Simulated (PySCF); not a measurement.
**PhCH2CF2CH3: NMR shifts in solvents**

Aim: compute the NMR shifts of PhCH2CF2CH3 (`CC(F)(F)Cc1ccccc1`), and see what a dielectric continuum does where one was used.

Programs: PySCF 2.14.0, with density-fitted response routines of our own. Each step states its level of theory. These are calculated values for one molecule, in the gas phase or a continuum, unless marked as measured. Atoms count from 0, in the outputs and in this text.

**Measured values to compare with.**

From G. Saielli, R. Bini, A. Bagno, Computational 19F NMR. 2. Organic compounds, RSC Adv. 2014, ESI (exp. from Berger-Braun-Kalinowski 1994 and Everett 1995): ¹⁹F shift of F2, F3 against CFCl3 (phase not stated) -89.6 ppm.

The runs below are set against these values where they give the same quantity.

**1. The molecule as given**

21 atoms, charge 0, multiplicity 1; geometry from: GFN2-xTB.

Bonds of the start (Å): C0–C1 1.52, C1–F2 1.37, C1–F3 1.37, C1–C4 1.53, C4–C5 1.50, C5–C6 1.39, C6–C7 1.38, C7–C8 1.38, C8–C9 1.38, C9–C10 1.38, C10–C5 1.39, C0–H11 1.09, C0–H12 1.09, C0–H13 1.09, C4–H14 1.09, C4–H15 1.09, C6–H16 1.08, C7–H17 1.08, C8–H18 1.08, C9–H19 1.08, C10–H20 1.08.

**2. Relaxing the molecule at PBE0-D3(BJ)/def2-SVP**

The job: settings as JSON, then the geometry in Å.

```
{"job": {"xc": "PBE0", "basis": "def2-SVP", "d3": "d3bj", "grid": 1, "kind": "geom"}, "charge": 0, "multiplicity": 1}
C      2.201164     0.331599     0.975096
C      1.990738    -0.880792     0.088868
F      3.197708    -1.283881    -0.422494
F      1.582035    -1.939430     0.851729
C      1.015094    -0.676779    -1.073980
C     -0.317360    -0.165775    -0.600857
C     -0.629048     1.185171    -0.686334
C     -1.845129     1.655638    -0.222880
C     -2.760030     0.780140     0.336475
C     -2.457611    -0.568274     0.422224
C     -1.244209    -1.039375    -0.046318
H      2.564934     1.161213     0.376427
H      1.261378     0.601396     1.447776
H      2.935898     0.092374     1.740268
H      0.900107    -1.641114    -1.574499
H      1.476862     0.025205    -1.769689
H      0.082655     1.871670    -1.122684
H     -2.077658     2.707692    -0.298145
H     -3.707209     1.147744     0.701978
H     -3.169219    -1.256393     0.853621
H     -1.010018    -2.091085     0.022945
```

Output:

```text
step   0  E = -547.69389509  max force = 0.014058
step   1  E = -547.69627410  max force = 0.003354
step   2  E = -547.69636919  max force = 0.001610
step   3  E = -547.69637230  max force = 0.001258
step   4  E = -547.69638807  max force = 0.000314
step   5  E = -547.69638957  max force = 0.000354
optimisation converged
```

Run time: 2 min. Hardware: 1 thread, shared host.

The steps of the relaxation:

```csv
step,energy from step 0 (eV),largest force component (eV/Å)
0,0.0000,0.7229
1,-0.0647,0.1725
2,-0.0673,0.0828
3,-0.0674,0.0647
4,-0.0678,0.0161
5,-0.0679,0.0182
```

Close pairs (by a distance rule), those that changed most:

```csv
bond,before (Å),after (Å),change (Å)
C6–H16,1.081,1.094,+0.013
C9–H19,1.080,1.093,+0.013
C8–H18,1.080,1.093,+0.013
C7–H17,1.080,1.093,+0.013
C0–H11,1.086,1.098,+0.013
C10–H20,1.080,1.092,+0.013
C0–H12,1.086,1.098,+0.012
C5–C10,1.389,1.401,+0.011
```

The final coordinates are the input of the step that follows.

| at the end point | value |
| --- | --- |
| point group (found at 0.08 Å tolerance) | C1 |
| rotational constants (GHz, main isotopes) | 2.515, 0.651, 0.595 |
| dipole moment (D) | 2.04 |

**3. Nuclear shieldings: PBE0/pcSseg-1 in chloroform**

The job: settings as JSON, then the geometry in Å.

```
{"job": {"kind": "nmr", "xc": "PBE0", "basis": "pcSseg-1", "solvent": "chloroform", "pop": true}, "charge": 0, "multiplicity": 1}
C      2.290797     0.108588     1.006254
C      1.973069    -0.971925     0.007890
F      3.128680    -1.383416    -0.588711
F      1.487990    -2.059219     0.677485
C      0.994133    -0.600540    -1.096724
C     -0.330654    -0.092497    -0.600797
C     -0.649804     1.266942    -0.683713
C     -1.865430     1.748156    -0.200214
C     -2.782032     0.872133     0.377222
C     -2.473936    -0.485293     0.465452
C     -1.259741    -0.964508    -0.019520
H      2.718312     0.982979     0.497158
H      1.379342     0.412173     1.537326
H      3.021549    -0.279761     1.728641
H      0.867676    -1.507900    -1.707727
H      1.484822     0.153228    -1.729378
H      0.064177     1.958857    -1.139740
H     -2.097987     2.812984    -0.278434
H     -3.736695     1.245501     0.755409
H     -3.188342    -1.179194     0.915133
H     -1.020592    -2.027361     0.058287
```

Method: GIAO PBE0/pcSseg-1 NMR shielding, non-relativistic, IEF-PCM chloroform.

Output:

```text
coarse grid: 18152 points
cycle   1  E = -547.8417406301  dE =  1.633e+00  |g| = 7.430e-01  |ddm| = 4.281e+00
cycle   2  E = -547.7839538329  dE =  5.779e-02  |g| = 9.957e-01  |ddm| = 1.177e+00
cycle   3  E = -547.9448136727  dE = -1.609e-01  |g| = 8.768e-02  |ddm| = 6.219e-01
cycle   4  E = -547.9462524215  dE = -1.439e-03  |g| = 3.607e-02  |ddm| = 1.005e-01
cycle   5  E = -547.9465305910  dE = -2.782e-04  |g| = 1.064e-02  |ddm| = 4.119e-02
cycle   6  E = -547.9465579317  dE = -2.734e-05  |g| = 3.272e-03  |ddm| = 1.195e-02
cycle   7  E = -547.9465606074  dE = -2.676e-06  |g| = 5.599e-04  |ddm| = 2.964e-03
final grid: 177800 points
cycle   8  E = -548.0243608846  dE = -5.518e-05  |g| = 9.099e-03  |ddm| = 4.805e-02
cycle   9  E = -548.0243547840  dE =  6.101e-06  |g| = 1.122e-02  |ddm| = 1.765e-02
cycle  10  E = -548.0243805451  dE = -2.576e-05  |g| = 1.322e-03  |ddm| = 8.904e-03
cycle  11  E = -548.0243808438  dE = -2.987e-07  |g| = 2.522e-04  |ddm| = 1.122e-03
cycle  12  E = -548.0243808539  dE = -1.017e-08  |g| = 9.950e-05  |ddm| = 2.457e-04
cycle  13  E = -548.0243808562  dE = -2.304e-09  |g| = 3.571e-05  |ddm| = 1.226e-04
cycle  14  E = -548.0243808566  dE = -3.333e-10  |g| = 6.356e-06  |ddm| = 3.868e-05
converged SCF energy = -548.0243808566

GIAO shielding tensors (ppm)
atom      isotropic    diamagn.    paramagn.     s11        s22        s33       span
  0 C      161.625     250.959     -89.335    147.005    154.229    183.639     36.634
  1 C       57.904     247.742    -189.839     44.665     54.863     74.184     29.519
  2 F      286.083     471.948    -185.865    189.787    331.347    337.116    147.329
  3 F      292.566     478.609    -186.043    209.527    316.652    351.520    141.993
  4 C      137.903     247.451    -109.547    123.556    134.788    155.366     31.810
  5 C       43.440     262.712    -219.271    -61.814     16.259    175.876    237.690
  6 C       47.793     251.627    -203.834    -59.424     42.286    160.517    219.941
  7 C       50.068     253.963    -203.894    -61.016     36.009    175.213    236.229
  8 C       51.046     254.284    -203.238    -59.732     35.165    177.705    237.437
  9 C       50.040     253.943    -203.902    -61.155     35.363    175.914    237.069
 10 C       48.074     251.034    -202.960    -60.445     35.270    169.396    229.841
 11 H       29.969      29.925       0.044     25.987     28.113     35.806      9.819
 12 H       30.236      31.721      -1.485     25.228     32.073     33.407      8.179
 13 H       29.668      27.215       2.453     25.827     27.204     35.974     10.147
 14 H       27.912      30.041      -2.129     24.886     27.120     31.730      6.844
 15 H       28.473      31.516      -3.042     24.351     28.526     32.543      8.191
 16 H       23.790      33.045      -9.255     20.151     22.680     28.538      8.387
 17 H       23.634      29.699      -6.065     20.154     24.210     26.538      6.384
 18 H       23.659      28.850      -5.191     20.311     24.565     26.100      5.790
 19 H       23.615      29.703      -6.088     20.065     24.118     26.661      6.596
 20 H       23.538      32.852      -9.314     19.282     22.011     29.321     10.039
```

Run time: 43 s. Hardware: 1 thread, shared host.

Shifts follow as δ = σ(reference) − σ, with reference shieldings (ppm) from runs at the same level and on the same kind of geometry: ¹H TMS 31.25, ¹³C TMS 185.2, ¹⁹F CFCl3 179.6. The references are single molecules in the same continuum, so shifts against H2O, NH3, PH3, H3PO4 or CFCl3 are not on the usual liquid scales and can be off by tens of ppm. Atoms listed in one row are averaged.

```
        atoms                                 environment  σ (ppm)  δ (ppm)  measured
           C5                 substituted aromatic carbon     43.4    141.7         –
      C6, C10                                 aromatic CH     47.9    137.2         –
       C7, C9                                 aromatic CH     50.1    135.1         –
           C8                                 aromatic CH     51.0    134.1         –
           C1  fully substituted sp3 carbon bonded to 2 F     57.9    127.3         –
           C4                 sp3 CH2 on an aromatic ring    137.9     47.3         –
           C0                               methyl carbon    161.6     23.5         –
     H17, H19                  hydrogen on an aromatic CH    23.62     7.62         –
          H18                  hydrogen on an aromatic CH    23.66     7.59         –
     H16, H20                  hydrogen on an aromatic CH    23.66     7.58         –
     H14, H15  hydrogen on an sp3 CH2 on an aromatic ring    28.19     3.05         –
H11, H12, H13                 hydrogen on a methyl carbon    29.96     1.29         –
       F2, F3                     fluorine of a CF2 group    289.3   -109.7     -89.6
```

Sources of the measured values: G. Saielli, R. Bini, A. Bagno, Computational 19F NMR. 2. Organic compounds, RSC Adv. 2014, ESI (exp. from Berger-Braun-Kalinowski 1994 and Everett 1995), against CFCl3.

Charges from the same density, by scheme (e):

```
  atoms  Mulliken    IAO  Hirshfeld  ESP fit
     C0     -0.24  -0.45      -0.14    -0.72
     C1      0.40   0.58       0.19     0.83
 F2, F3     -0.31  -0.32      -0.11    -0.29
     C4     -0.07  -0.30      -0.09    -0.74
     C5     -0.36   0.00       0.00     0.40
C6, C10     -0.02  -0.16      -0.05    -0.32
 C7, C9     -0.09  -0.15      -0.05    -0.12
     C8     -0.09  -0.16      -0.05    -0.20
```

Mayer bond orders: C0–C1 1.03, C1–F2 0.91, C1–F3 0.92, C1–C4 1.01, C4–C5 1.05, C5–C6 1.40, C6–C7 1.44, C7–C8 1.43, C8–C9 1.42, C9–C10 1.44, C10–C5 1.39.

Ring of atoms C5, C6, C7, C8, C9, C10: NICS(0) -8.4, NICS(1) -11.3, NICS(1)zz -28.6 ppm (means of both faces).

**4. Nuclear shieldings: PBE0/pcSseg-1 in dimethylsulfoxide**

Settings changed since step 3:

```diff
@@ -1,2 +1,2 @@
-{"job": {"kind": "nmr", "xc": "PBE0", "basis": "pcSseg-1", "solvent": "chloroform", "pop": true}, "charge": 0, "multiplicity": 1}
+{"job": {"kind": "nmr", "xc": "PBE0", "basis": "pcSseg-1", "solvent": "dimethylsulfoxide", "pop": false}, "charge": 0, "multiplicity": 1}
 C      2.290797     0.108588     1.006254
```

Level: GIAO PBE0/pcSseg-1 NMR shielding, non-relativistic, IEF-PCM dimethylsulfoxide.

Output:

```text
coarse grid: 18152 points
cycle   1  E = -547.8453794280  dE =  1.630e+00  |g| = 7.399e-01  |ddm| = 4.281e+00
cycle   2  E = -547.7901894286  dE =  5.519e-02  |g| = 9.852e-01  |ddm| = 1.139e+00
cycle   3  E = -547.9473096721  dE = -1.571e-01  |g| = 8.598e-02  |ddm| = 6.043e-01
cycle   4  E = -547.9487013555  dE = -1.392e-03  |g| = 3.470e-02  |ddm| = 9.669e-02
cycle   5  E = -547.9489606594  dE = -2.593e-04  |g| = 9.239e-03  |ddm| = 3.720e-02
cycle   6  E = -547.9489804233  dE = -1.976e-05  |g| = 3.159e-03  |ddm| = 1.031e-02
cycle   7  E = -547.9489829151  dE = -2.492e-06  |g| = 5.392e-04  |ddm| = 2.835e-03
final grid: 177800 points
cycle   8  E = -548.0267677889  dE = -5.551e-05  |g| = 9.032e-03  |ddm| = 4.842e-02
cycle   9  E = -548.0267624161  dE =  5.373e-06  |g| = 1.102e-02  |ddm| = 1.699e-02
cycle  10  E = -548.0267871552  dE = -2.474e-05  |g| = 1.312e-03  |ddm| = 8.463e-03
cycle  11  E = -548.0267874484  dE = -2.933e-07  |g| = 2.331e-04  |ddm| = 1.083e-03
cycle  12  E = -548.0267874571  dE = -8.687e-09  |g| = 8.276e-05  |ddm| = 2.086e-04
cycle  13  E = -548.0267874586  dE = -1.499e-09  |g| = 3.360e-05  |ddm| = 1.028e-04
cycle  14  E = -548.0267874589  dE = -2.947e-10  |g| = 5.979e-06  |ddm| = 3.539e-05
converged SCF energy = -548.0267874589

GIAO shielding tensors (ppm)
atom      isotropic    diamagn.    paramagn.     s11        s22        s33       span
  0 C      161.781     250.961     -89.180    147.098    154.320    183.924     36.826
  1 C       57.448     247.971    -190.523     43.705     55.125     73.512     29.807
  2 F      287.382     472.065    -184.683    191.026    332.527    338.593    147.567
  3 F      293.492     478.801    -185.309    210.503    317.820    352.154    141.651
  4 C      138.294     247.522    -109.227    123.899    135.223    155.761     31.861
  5 C       43.098     262.667    -219.569    -62.236     15.616    175.914    238.149
  6 C       47.321     251.321    -204.000    -59.856     40.349    161.471    221.327
  7 C       49.817     253.989    -204.171    -61.346     35.099    175.698    237.044
  8 C       50.979     254.285    -203.306    -59.790     34.546    178.182    237.973
  9 C       50.103     253.917    -203.814    -61.032     35.013    176.328    237.360
 10 C       48.190     251.032    -202.842    -60.338     35.393    169.515    229.852
 11 H       29.841      29.787       0.054     25.832     27.962     35.731      9.899
 12 H       30.250      31.723      -1.473     25.222     32.103     33.425      8.202
 13 H       29.665      27.176       2.489     25.816     27.186     35.993     10.177
 14 H       27.904      29.989      -2.086     24.861     27.114     31.737      6.875
 15 H       28.345      31.372      -3.028     24.187     28.360     32.487      8.300
 16 H       23.664      32.918      -9.254     19.981     22.595     28.417      8.437
 17 H       23.552      29.687      -6.135     20.060     24.155     26.441      6.381
 18 H       23.591      28.870      -5.279     20.225     24.529     26.018      5.793
 19 H       23.557      29.701      -6.144     19.986     24.090     26.595      6.609
 20 H       23.515      32.864      -9.349     19.258     22.000     29.287     10.029
```

It took 41 s on 1 thread, shared host.

Key values: δ C5 142.4, C6 137.7, C7 135.5, C8 134.5, H17 7.68, H16 7.65 ppm (means over like atoms).

(Continued in part 2 of 2.)
